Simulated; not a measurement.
# KCl: a jump into a vacancy on the Cl sites, part 2 of 4

The task, for KCl: find the energy that an atom of Cl needs to jump into a neighbouring vacancy.

DFT PBE, scalar-relativistic, plane waves, PAW. The steps go on from the part before.

### Step 6. Relaxing the state after the jump

Contents of input.yaml:

```yaml
crystal:
  lattice:
    - [-3.8375709983, -7.6751419966, -3.8375709983]
    - [3.8375709983, -3.8375709983, -7.6751419966]
    - [3.8375709983, -7.6751419966, 3.8375709983]
  atoms:
    - { symbol: K, position: [0.5, 0.0, 0.5] }
    - { symbol: K, position: [0.4166666667, 0.6666666667, 0.75] }
    - { symbol: K, position: [0.3333333333, 0.3333333333, 0.0] }
    - { symbol: K, position: [0.25, 0.0, 0.25] }
    - { symbol: K, position: [0.1666666667, 0.6666666667, 0.5] }
    - { symbol: K, position: [0.0833333333, 0.3333333333, 0.75] }
    - { symbol: K, position: [0.9166666667, 0.6666666667, 0.25] }
    - { symbol: K, position: [0.8333333333, 0.3333333333, 0.5] }
    - { symbol: K, position: [0.5833333333, 0.3333333333, 0.25] }
    - { symbol: K, position: [0.0, 0.0, 0.0] }
    - { symbol: K, position: [0.75, 0.0, 0.75] }
    - { symbol: K, position: [0.6666666667, 0.6666666667, 0.0] }
    - { symbol: Cl, position: [0.4583333333, 0.3333333333, 0.625] }
    - { symbol: Cl, position: [0.375, 1.0, 0.875] }
    - { symbol: Cl, position: [0.2916666667, 0.6666666667, 0.125] }
    - { symbol: Cl, position: [0.2083333333, 0.3333333333, 0.375] }
    - { symbol: Cl, position: [0.125, 1.0, 0.625] }
    - { symbol: Cl, position: [0.9583333333, 0.3333333333, 0.125] }
    - { symbol: Cl, position: [0.875, 1.0, 0.375] }
    - { symbol: Cl, position: [0.625, 1.0, 0.125] }
    - { symbol: Cl, position: [0.0416666667, 0.6666666667, 0.875] }
    - { symbol: Cl, position: [0.5416666667, 0.6666666667, 0.375] }
    - { symbol: Cl, position: [0.7083333333, 0.3333333333, 0.875] }
basis:
  ecutwfc: 420
kpoints:
  mp_grid: { grid: [4, 4, 2] }
hamiltonian:
  xc: pbe
scf:
  occupations: { method: gaussian, width: 0.05 }
output:
  forces: true
  stress: true
  eigenvalues: true
relax:
  adjacent_minimum: "off"
  f_tol: 0.02
  max_steps: 50
```

Started as:

```console
$ dft run input.yaml --threads 4 --pin off --max-ram 9216MiB --backend cpu --events-out ev --progress --plain --runs-dir out
```

The log of the run:

```text
Warning: output.stress: scf.convergence.dr2_threshold = 1e-7 eV (the SCF's general default) is looser than the 2.3e-9 eV advised for a printed stress (1e-10 eV for each atom of the cell: 23). What an SCF threshold leaves in a stress goes as its square root, and in the free energy as the threshold itself, and one threshold admits the most on a small cell: of the crystals measured, under no hybrid functional and no lock of the moments, on runs that ended without the residual-converged pass, on stresses that held no estimate of that error, the worst erred by over 100 MPa in a component at 1e-7 eV an atom and by under 5 at 1e-10. Every solve of this run answers to scf.convergence.dr2_threshold, and the tensor of one is reported: a single SCF on the reported geometry and on this run's grids (its basis.xc_grid and basis.ecutrho_ratio typed), with scf.convergence.dr2_threshold at 2.3e-9 eV or tighter, prints it and tightens no other solve. Else set scf.convergence.dr2_threshold to 2.3e-9 eV or tighter. The threshold is an SCF's pass mark: one that does not reach it within its budget of iterations ends unconverged, or closes short of it on a stop that the run arms, and scf.convergence.dr2_threshold's page says what that costs each kind of run
Warning: RAYON_NUM_THREADS=4 ignored (pool sized by the plan → 4); use --threads N
Engine: dft, x86_64-unknown-linux-gnu
Pseudopotentials: kind: paw
Pseudopotential: K, paw, valence charge 9, recommended cutoff 420 eV (normal), K.paw
Pseudopotential: Cl, paw, valence charge 7, recommended cutoff 420 eV (normal), Cl.paw
Functional definition: PBE
  parameter kappa = 0.804
  parameter beta = 0.06672455060314922
  exchange = pbe_x(kappa = kappa, mu = beta*pi^2/3)
  correlation = pbe_c(beta = beta)
Crystal: 23 atoms, lattice volume = 678.189 Å³
Basis set: ecut = 420 eV, 13285 PW (Γ), exchange–correlation on 128×128×128 points (8 copies of the dense FFT grid, shifted against one another)
Bands: 116, of which v1, the nominal top of the filled ones, is band 93 counted from 1 (92 counted from 0)
Symmetry: 4 space group operations
Space group: C2/m (ITA 12), of the structure as read, at distance tolerance 8.8e-5 Å
k-points: 14 of 32
Non-local potential: K, projectors of the file, l = 0: 3, l = 1: 2, l = 2: 2
Non-local potential: Cl, projectors of the file, l = 0: 2, l = 1: 2, l = 2: 2
PAW form: soft (Blöchl's): semilocal exchange-correlation on the pseudo side does not see the compensation charge
PAW one-centre angular grid: K, 110 points (default); XC on 64 Gauss nodes
PAW one-centre angular grid: Cl, 110 points (default); XC on 64 Gauss nodes
Initial density: superposition of atomic densities (neutral atoms: chi_scale 0, normalization atom), corrected by the library's trained network
Initial wavefunctions: pseudopotential atomic-orbital guess
Functional: x = pbe(κ = 0.804, μ = 0.2195149727645171), c = pbe(β = 0.06672455060314922)
SCF iter   1: F=—  HF=-30368.854399 eV  |F-HF|=—  |Δ(HF+E_count)|=         —  Δρ=2.57e-3  dr2=3.42e-1  ethr=1.77e-3  ⟨swp⟩=11.9  Hψ=8842  notcnv=0  defer=21
preconditioner: auto → LDOS  [metal: Δε(μ)=0.011 eV  Ē_g=14.256 eV  σ=0.050 eV  W_gap=0.13  n_scr=124 (ndim 8)  ℏωp=18.1 eV  f_vac=0.035  D(μ)=11.38/eV (n_scr^D=62)  β→1.0]
SCF iter   2: F=—  HF=-30368.672574 eV  |F-HF|=—  |Δ(HF+E_count)|=   1.82e-1  Δρ=2.17e-3  dr2=1.50e-1  ethr=1.85e-4  ⟨swp⟩=3.0  Hψ=1992  notcnv=0  defer=254
SCF iter   3: F=—  HF=-30368.684038 eV  |F-HF|=—  |Δ(HF+E_count)|=   1.15e-2  Δρ=2.17e-3  dr2=7.97e-2  ethr=8.10e-5  ⟨swp⟩=2.8  Hψ=2423  notcnv=0  defer=254
SCF iter   4: F=—  HF=-30368.690313 eV  |F-HF|=—  |Δ(HF+E_count)|=   6.27e-3  Δρ=1.33e-3  dr2=2.61e-2  ethr=4.31e-5  ⟨swp⟩=2.0  Hψ=2039  notcnv=0  defer=254
SCF iter   5: F=—  HF=-30368.724340 eV  |F-HF|=—  |Δ(HF+E_count)|=   3.40e-2  Δρ=8.89e-4  dr2=6.47e-3  ethr=1.41e-5  ⟨swp⟩=2.2  Hψ=2450  notcnv=0  defer=254
SCF iter   6: F=—  HF=-30368.738419 eV  |F-HF|=—  |Δ(HF+E_count)|=   1.41e-2  Δρ=6.51e-4  dr2=3.14e-3  ethr=3.50e-6  ⟨swp⟩=2.1  Hψ=2667  notcnv=0  defer=254
SCF iter   7: F=—  HF=-30368.751355 eV  |F-HF|=—  |Δ(HF+E_count)|=   1.29e-2  Δρ=4.11e-4  dr2=1.21e-3  ethr=1.70e-6  ⟨swp⟩=2.9  Hψ=2382  notcnv=0  defer=254
SCF iter   8: F=—  HF=-30368.753110 eV  |F-HF|=—  |Δ(HF+E_count)|=   1.76e-3  Δρ=2.41e-4  dr2=3.09e-4  ethr=6.52e-7  ⟨swp⟩=2.0  Hψ=2347  notcnv=0  defer=254
SCF iter   9: F=—  HF=-30368.756596 eV  |F-HF|=—  |Δ(HF+E_count)|=   3.49e-3  Δρ=1.04e-4  dr2=3.21e-5  ethr=1.67e-7  ⟨swp⟩=2.2  Hψ=2394  notcnv=0  defer=254
SCF iter  10: F=—  HF=-30368.756972 eV  |F-HF|=—  |Δ(HF+E_count)|=   3.76e-4  Δρ=4.16e-5  dr2=7.03e-6  ethr=5.41e-9  ⟨swp⟩=12.1  Hψ=8691  notcnv=0
SCF iter  11: F=-30368.756998 eV  HF=-30368.756991 eV  |F-HF|=6.80e-6  |Δ(HF+E_count)|=   1.95e-5  Δρ=2.02e-5  dr2=1.41e-6  ethr=3.80e-9  ⟨swp⟩=4.0  Hψ=6065  notcnv=0
SCF 1 converged in 11 iterations: F = -30368.756998 eV  dr2 = 1.41e-6
relax step   1: F+E_penalty+E_count = -30368.75699818 eV  Δ(F+E_penalty+E_count) = +0.000e0 eV  max|allowed force component| = 9.162e-2 eV/Å  Δτ_max = 0.0000 Å  (11 SCF iters, dr2 threshold 1.00e-5 eV, accepted)
Initial density: handed on by an earlier stage of this run
Initial wavefunctions: those handed on with the density
iter 1 solved again at ethr=6.25e-5 eV; its pass at ethr=3.10e-3 eV (dr2=1.16e-1 eV) is discarded
SCF iter   1: F=—  HF=-30368.830798 eV  |F-HF|=—  |Δ(HF+E_count)|=         —  Δρ=2.98e-3  dr2=1.24e-1  ethr=6.25e-5  ⟨swp⟩=1.3  Hψ=4573  notcnv=0  defer=247
preconditioner: auto → Kerker (q_TF=auto, 2.197 Å⁻¹)  [metal: Δε(μ)=0.015 eV  Ē_g=14.350 eV  σ=0.050 eV  W_gap=0.17  n_scr=124 (ndim 8)  ℏωp=18.1 eV  f_vac=0.002  D(μ)=10.07/eV (n_scr^D=58)]
SCF iter   2: F=—  HF=-30368.805707 eV  |F-HF|=—  |Δ(HF+E_count)|=   2.51e-2  Δρ=1.43e-3  dr2=4.62e-2  ethr=6.25e-5  ⟨swp⟩=2.0  Hψ=2287  notcnv=0  defer=247
SCF iter   3: F=—  HF=-30368.793688 eV  |F-HF|=—  |Δ(HF+E_count)|=   1.20e-2  Δρ=3.85e-4  dr2=7.55e-3  ethr=2.50e-5  ⟨swp⟩=2.1  Hψ=2221  notcnv=0  defer=247
SCF iter   4: F=—  HF=-30368.791646 eV  |F-HF|=—  |Δ(HF+E_count)|=   2.04e-3  Δρ=1.92e-4  dr2=1.74e-3  ethr=4.08e-6  ⟨swp⟩=2.1  Hψ=1706  notcnv=0  defer=247
SCF iter   5: F=—  HF=-30368.791332 eV  |F-HF|=—  |Δ(HF+E_count)|=   3.15e-4  Δρ=7.93e-5  dr2=1.62e-4  ethr=9.41e-7  ⟨swp⟩=2.1  Hψ=2135  notcnv=0  defer=247
SCF iter   6: F=—  HF=-30368.791834 eV  |F-HF|=—  |Δ(HF+E_count)|=   5.02e-4  Δρ=3.29e-5  dr2=3.43e-5  ethr=8.75e-8  ⟨swp⟩=2.1  Hψ=2181  notcnv=0  defer=247
SCF iter   7: F=—  HF=-30368.791828 eV  |F-HF|=—  |Δ(HF+E_count)|=   5.49e-6  Δρ=1.31e-5  dr2=5.77e-6  ethr=1.85e-8  ⟨swp⟩=2.0  Hψ=1853  notcnv=0  defer=247
SCF iter   8: F=—  HF=-30368.791829 eV  |F-HF|=—  |Δ(HF+E_count)|=   4.57e-7  Δρ=5.22e-6  dr2=1.23e-6  ethr=3.12e-9  ⟨swp⟩=2.4  Hψ=2156  notcnv=0  defer=247
SCF iter   9: F=-30368.791828 eV  HF=-30368.791829 eV  |F-HF|=1.96e-7  |Δ(HF+E_count)|=   2.45e-7  Δρ=2.83e-6  dr2=3.63e-7  ethr=2.84e-10  ⟨swp⟩=13.1  Hψ=7837  notcnv=0
SCF 2 converged in 9 iterations: F = -30368.791828 eV  dr2 = 3.63e-7
relax step   2: F+E_penalty+E_count = -30368.79182849 eV  Δ(F+E_penalty+E_count) = -3.483e-2 eV  max|allowed force component| = 1.912e-2 eV/Å  Δτ_max = 0.0510 Å  (9 SCF iters, dr2 threshold 5.25e-7 eV, accepted)
iter 1 solved again at ethr=2.37e-10 eV; its pass at ethr=3.10e-3 eV (dr2=4.38e-7 eV) is discarded
SCF iter   1: F=—  HF=-30368.792149 eV  |F-HF|=—  |Δ(HF+E_count)|=         —  Δρ=4.17e-6  dr2=4.46e-7  ethr=2.37e-10  ⟨swp⟩=1.0  Hψ=3864  notcnv=0
preconditioner: auto → Kerker (q_TF=auto, 2.197 Å⁻¹)  [metal: Δε(μ)=0.013 eV  Ē_g=14.337 eV  σ=0.050 eV  W_gap=0.15  n_scr=124 (ndim 8)  ℏωp=18.1 eV  f_vac=0.002  D(μ)=10.32/eV (n_scr^D=58)]
SCF iter   2: F=—  HF=-30368.791829 eV  |F-HF|=—  |Δ(HF+E_count)|=   3.20e-4  Δρ=2.41e-6  dr2=2.77e-7  ethr=2.37e-10  ⟨swp⟩=2.0  Hψ=2679  notcnv=0
SCF iter   3: F=—  HF=-30368.791829 eV  |F-HF|=—  |Δ(HF+E_count)|=   1.68e-8  Δρ=1.57e-6  dr2=1.69e-7  ethr=1.50e-10  ⟨swp⟩=1.7  Hψ=1387  notcnv=0
SCF iter   4: F=-30368.791829 eV  HF=-30368.791829 eV  |F-HF|=4.69e-8  |Δ(HF+E_count)|=   1.09e-7  Δρ=1.97e-6  dr2=2.89e-8  ethr=5.41e-11  ⟨swp⟩=3.0  Hψ=5705  notcnv=0
SCF 3 converged in 4 iterations: F = -30368.791829 eV  dr2 = 2.89e-8
relax step   3: F+E_penalty+E_count = -30368.79182862 eV  Δ(F+E_penalty+E_count) = -1.366e-7 eV  max|allowed force component| = 1.909e-2 eV/Å  Δτ_max = 0.0000 Å  (4 SCF iters, accepted)
SCF converged after 4 iterations
Free energy (F): -30368.791829 eV
Harris-Foulkes:  -30368.791829 eV  (|F-HF|=4.69e-8)
Internal energy: -30368.778927 eV  (E = F + TS)
E sigma→0 (E₀):  -30368.785378 eV
Entropy (-TS):   -0.012902 eV (-0.561 meV/atom)
Fermi energy:    6.378462 eV
--- Per-component energies (eV) ---
  E_band       = -1477.765760
  E_kinetic    = 4826.046320
  E_local      = -9369.654512  (includes V_loc(G=0)·N_el)
  E_nonlocal   = 464.246113
  E_hartree    = 3122.175356
  E_xc         = -2808.601755
  E_vxc        = -3331.422782  (∫ρ·V_xc dr)
  E_paw        = -16633.913070  (= ΣΔE_a)
  E_vpaw       = -311.329572  (= ΣTr[D̂ρ^β])
  E_aug_tail   = 0.000950  (compensation charges beyond the density's cutoff)
  E_ewald      = -9969.078330
  E_smearing   = -0.012902  (= −TS)
  E_closure    = -0.000000  (closes the sum)
  Σ components = -30368.791829   (vs F -30368.791829, Δ=0.00e0)
--- Forces (eV/Å), atoms counted from 1 ---
  atom   1  K      0.00792434     0.00905967    -0.01206489
  atom   2  K      0.00900728     0.00407971     0.00900728
  atom   3  K     -0.00379838    -0.00532869     0.00655504
  atom   4  K      0.00379838     0.00532869    -0.00655504
  atom   5  K     -0.00900728    -0.00407971    -0.00900728
  atom   6  K     -0.00792434    -0.00905967     0.01206489
  atom   7  K     -0.00899412    -0.00110453    -0.00899412
  atom   8  K     -0.01206489     0.00905967     0.00792434
  atom   9  K     -0.00655504     0.00532869     0.00379838
  atom  10  K      0.00655504    -0.00532869    -0.00379838
  atom  11  K      0.01206489    -0.00905967    -0.00792434
  atom  12  K      0.00899412     0.00110453     0.00899412
  atom  13  Cl    -0.00117387     0.00000000     0.00117387
  atom  14  Cl    -0.01908851    -0.00106820     0.00144165
  atom  15  Cl     0.00000000    -0.00000000     0.00000000
  atom  16  Cl     0.01908851     0.00106820    -0.00144165
  atom  17  Cl     0.00117387    -0.00000000    -0.00117387
  atom  18  Cl    -0.01660612     0.00000000     0.01660612
  atom  19  Cl    -0.00144165     0.00106820     0.01908851
  atom  20  Cl     0.01660612    -0.00000000    -0.01660612
  atom  21  Cl     0.00674501     0.01782648     0.00674501
  atom  22  Cl    -0.00674501    -0.01782648    -0.00674501
  atom  23  Cl     0.00144165    -0.00106820    -0.01908851
  max |Σ_I F_I| component: 1.73e-18 eV/Å
--- Stress (GPa, compression-positive) ---
        0.246189       0.003231      -0.004744
        0.003231       0.239278       0.003231
       -0.004744       0.003231       0.246189
  P = ⅓ Tr σ = 0.2439 GPa (2.439 kbar)
--- Band table (eV; the first three rows and the last of 14) ---
  k-point 0: bands = ["-26.2040", "-26.1913", "-26.1913", "-26.1853", "-26.1442", "-26.1337", "-26.1312", "-26.1310", "-26.1292", "-26.1283", "-26.1267", "-26.1113", "-10.7362", "-10.7245", "-10.7097", "-10.7078", "-10.6992", "-10.6900", "-10.6791", "-10.6624", "-10.6591", "-10.6557", "-10.3621", "-9.7495", "-9.7456", "-9.7447", "-9.7402", "-9.7258", "-9.7024", "-9.6906", "-9.6884", "-9.6824", "-9.6635", "-9.6570", "-9.6528", "-9.6524", "-9.6516", "-9.6185", "-9.6037", "-9.5912", "-9.5863", "-9.5802", "-9.5727", "-9.5687", "-9.5647", "-9.5524", "-9.5500", "-9.5474", "-9.5376", "-9.5350", "-9.5316", "-9.5221", "-9.5219", "-9.5202", "-9.5175", "-9.5140", "-9.5093", "-9.4990", "-9.4895", "0.3427", "0.4210", "0.4540", "0.4557", "0.5003", "0.5039", "0.5866", "0.6210", "0.6535", "0.6584", "0.8588", "0.8761", "0.9206", "0.9374", "1.0538", "1.0661", "1.0688", "1.0872", "1.1016", "1.1051", "1.1838", "1.2236", "1.3292", "1.4420", "1.4454", "1.4812", "1.5305", "1.6315", "1.6366", "1.6551", "1.6580", "1.7036", "1.7626", "5.9195", "7.6170", "8.2795", "8.3796", "8.4568", "8.4573", "8.6073", "8.7739", "8.8048", "9.0198", "9.0844", "9.3044", "9.3379", "9.3887", "9.4770", "9.5290", "9.5606", "9.6611", "9.7064", "9.7376", "9.8322", "9.8474", "9.9028", "9.9842"]
  k-point 1: bands = ["-26.2031", "-26.1913", "-26.1912", "-26.1864", "-26.1433", "-26.1393", "-26.1310", "-26.1294", "-26.1283", "-26.1268", "-26.1238", "-26.1136", "-10.7536", "-10.7366", "-10.7243", "-10.7241", "-10.7152", "-10.7065", "-10.6875", "-10.6686", "-10.6682", "-10.4684", "-10.4148", "-9.7410", "-9.7392", "-9.7359", "-9.7347", "-9.7278", "-9.7064", "-9.7031", "-9.7018", "-9.6987", "-9.6888", "-9.6551", "-9.6421", "-9.6306", "-9.6303", "-9.6247", "-9.6111", "-9.6075", "-9.5933", "-9.5870", "-9.5800", "-9.5794", "-9.5687", "-9.5565", "-9.5489", "-9.5464", "-9.5452", "-9.5336", "-9.5292", "-9.5252", "-9.5227", "-9.5185", "-9.5145", "-9.5144", "-9.5132", "-9.4922", "-9.4529", "0.3654", "0.3752", "0.4552", "0.4607", "0.5677", "0.5844", "0.5896", "0.6613", "0.7029", "0.7034", "0.7489", "0.8124", "0.8405", "0.9527", "0.9589", "0.9999", "1.0601", "1.0769", "1.2240", "1.2404", "1.2505", "1.2576", "1.3527", "1.4448", "1.4518", "1.4828", "1.5112", "1.5404", "1.5423", "1.6009", "1.6213", "1.7224", "1.7278", "6.3051", "7.3713", "8.2728", "8.2806", "8.4005", "8.7920", "8.8074", "8.8987", "8.9071", "9.0235", "9.0790", "9.1060", "9.1138", "9.3001", "9.3971", "9.3973", "9.4748", "9.5178", "9.5977", "9.7133", "9.7560", "9.7727", "9.8121", "9.9561"]
  k-point 2: bands = ["-26.2031", "-26.1922", "-26.1920", "-26.1846", "-26.1437", "-26.1355", "-26.1340", "-26.1311", "-26.1295", "-26.1253", "-26.1237", "-26.1129", "-10.8377", "-10.7418", "-10.7260", "-10.7154", "-10.6959", "-10.6760", "-10.6712", "-10.6640", "-10.5928", "-10.5476", "-10.3763", "-9.7779", "-9.7490", "-9.7378", "-9.7320", "-9.7280", "-9.6961", "-9.6958", "-9.6928", "-9.6846", "-9.6772", "-9.6771", "-9.6630", "-9.6538", "-9.6537", "-9.6387", "-9.6128", "-9.6031", "-9.6029", "-9.6026", "-9.5835", "-9.5802", "-9.5625", "-9.5546", "-9.5535", "-9.5466", "-9.5400", "-9.5356", "-9.5224", "-9.5205", "-9.5151", "-9.5077", "-9.5013", "-9.5011", "-9.4979", "-9.4729", "-9.4488", "0.2275", "0.4132", "0.4134", "0.5225", "0.6249", "0.6387", "0.6410", "0.6663", "0.6811", "0.7069", "0.7146", "0.7656", "0.8915", "0.9784", "1.0505", "1.0679", "1.0725", "1.0764", "1.1047", "1.1104", "1.2185", "1.2520", "1.3663", "1.3758", "1.4353", "1.4504", "1.4757", "1.5476", "1.5479", "1.6821", "1.6999", "1.7017", "1.7883", "6.1242", "7.5650", "8.1899", "8.3357", "8.4986", "8.6130", "8.6470", "8.7166", "8.7979", "8.9966", "9.2017", "9.2163", "9.2542", "9.4057", "9.4125", "9.5156", "9.5741", "9.6476", "9.6506", "9.7470", "9.7618", "9.7882", "9.8803", "10.0157"]
  k-point 13: bands = ["-26.1998", "-26.1982", "-26.1879", "-26.1861", "-26.1408", "-26.1401", "-26.1353", "-26.1337", "-26.1252", "-26.1227", "-26.1204", "-26.1173", "-10.8538", "-10.8378", "-10.7889", "-10.7449", "-10.7304", "-10.6663", "-10.5671", "-10.5500", "-10.5213", "-10.4829", "-10.4099", "-9.7794", "-9.7786", "-9.7657", "-9.7623", "-9.7616", "-9.7608", "-9.7179", "-9.7026", "-9.6819", "-9.6701", "-9.6569", "-9.6563", "-9.6504", "-9.6453", "-9.6405", "-9.6307", "-9.6253", "-9.6094", "-9.5983", "-9.5927", "-9.5816", "-9.5679", "-9.5525", "-9.5477", "-9.5466", "-9.5422", "-9.5398", "-9.5325", "-9.5212", "-9.5196", "-9.5156", "-9.4743", "-9.4618", "-9.4476", "-9.4464", "-9.4330", "0.2696", "0.2722", "0.5223", "0.6271", "0.6345", "0.6359", "0.6952", "0.7312", "0.7437", "0.7686", "0.7981", "0.8054", "0.8388", "0.8784", "0.9440", "0.9732", "1.0301", "1.0676", "1.1100", "1.1113", "1.1950", "1.2483", "1.3003", "1.3346", "1.4177", "1.4592", "1.4705", "1.6016", "1.6057", "1.6626", "1.6906", "1.6964", "1.7009", "6.4625", "7.8092", "8.2340", "8.2366", "8.3040", "8.3113", "8.6453", "8.9300", "9.0500", "9.0654", "9.1227", "9.1774", "9.2629", "9.3016", "9.4399", "9.4799", "9.4994", "9.5939", "9.6101", "9.6363", "9.6585", "9.7564", "9.8032", "9.8727"]
--- Relaxed structure (3 steps of the walk, 3 accepted, 0 SCFs on fresh bases) ---
  F+E_penalty+E_count = -30368.79182862 eV   max|allowed force component| = 1.909e-2 eV/Å
  atoms:
    - { symbol: K, position: [0.49623094954706903, 0.004451243013139507, 0.4983512757784431] }
    - { symbol: K, position: [0.4116734850132362, 0.6666666666666667, 0.7519930577477203] }
    - { symbol: K, position: [0.3331314202753385, 0.3335309403404034, -5.662496577174547e-5] }
    - { symbol: K, position: [0.2502019130579946, -0.00019760700706999927, 0.2500566249657717] }
    - { symbol: K, position: [0.17165984832009698, 0.6666666666666667, 0.49800694225228] }
    - { symbol: K, position: [0.08710238378626402, 0.3288820903201939, 0.7516487242215569] }
    - { symbol: K, position: [0.9183977519280341, 0.6666666666666667, 0.24461234584192093] }
    - { symbol: K, position: [0.8340155258935419, 0.32888209032019394, 0.49835127577844307] }
    - { symbol: K, position: [0.583337639384258, 0.33353094034040337, 0.25005662496577175] }
    - { symbol: K, position: [-4.30605092479174e-6, -0.00019760700706999463, -5.6624965771710046e-5] }
    - { symbol: K, position: [0.7493178074397914, 0.004451243013139507, 0.751648724221557] }
    - { symbol: K, position: [0.6649355814052993, 0.6666666666666666, 0.005387654158079014] }
    - { symbol: Cl, position: [0.45835762908339744, 0.3332847418332049, 0.6249999999999999] }
    - { symbol: Cl, position: [0.3797612956800882, 0.9958837763895326, 0.8730766841163067] }
    - { symbol: Cl, position: [0.2916666666666666, 0.6666666666666667, 0.12500000000000006] }
    - { symbol: Cl, position: [0.203572037653245, 0.3374495569438009, 0.37692331588369365] }
    - { symbol: Cl, position: [0.12497570424993568, 1.0000485915001287, 0.625] }
    - { symbol: Cl, position: [0.9591786425279073, 0.3316427149441855, 0.125] }
    - { symbol: Cl, position: [0.8743549279303793, 0.9958837763895327, 0.37692331588369343] }
    - { symbol: Cl, position: [0.624154690805426, 1.001690618389148, 0.125] }
    - { symbol: Cl, position: [0.03824816616194086, 0.6666666666666666, 0.8717771662660346] }
    - { symbol: Cl, position: [0.5450851671713923, 0.6666666666666667, 0.3782228337339652] }
    - { symbol: Cl, position: [0.7089784054029541, 0.33744955694380097, 0.8730766841163065] }
```

Run time: 59 s. Hardware: 4 threads of AMD EPYC 7R43 (Zen 3), shared host; peak memory 2.2 GiB.

Relaxation path:

```
step  energy from step 1 (eV/cell)  largest force component (eV/Å)
   1                        0.0000                          0.0916
   2                       -0.0348                          0.0191
   3                       -0.0348                          0.0191
```

Step 1 is the start.

(Part 2 of 4 ends here.)
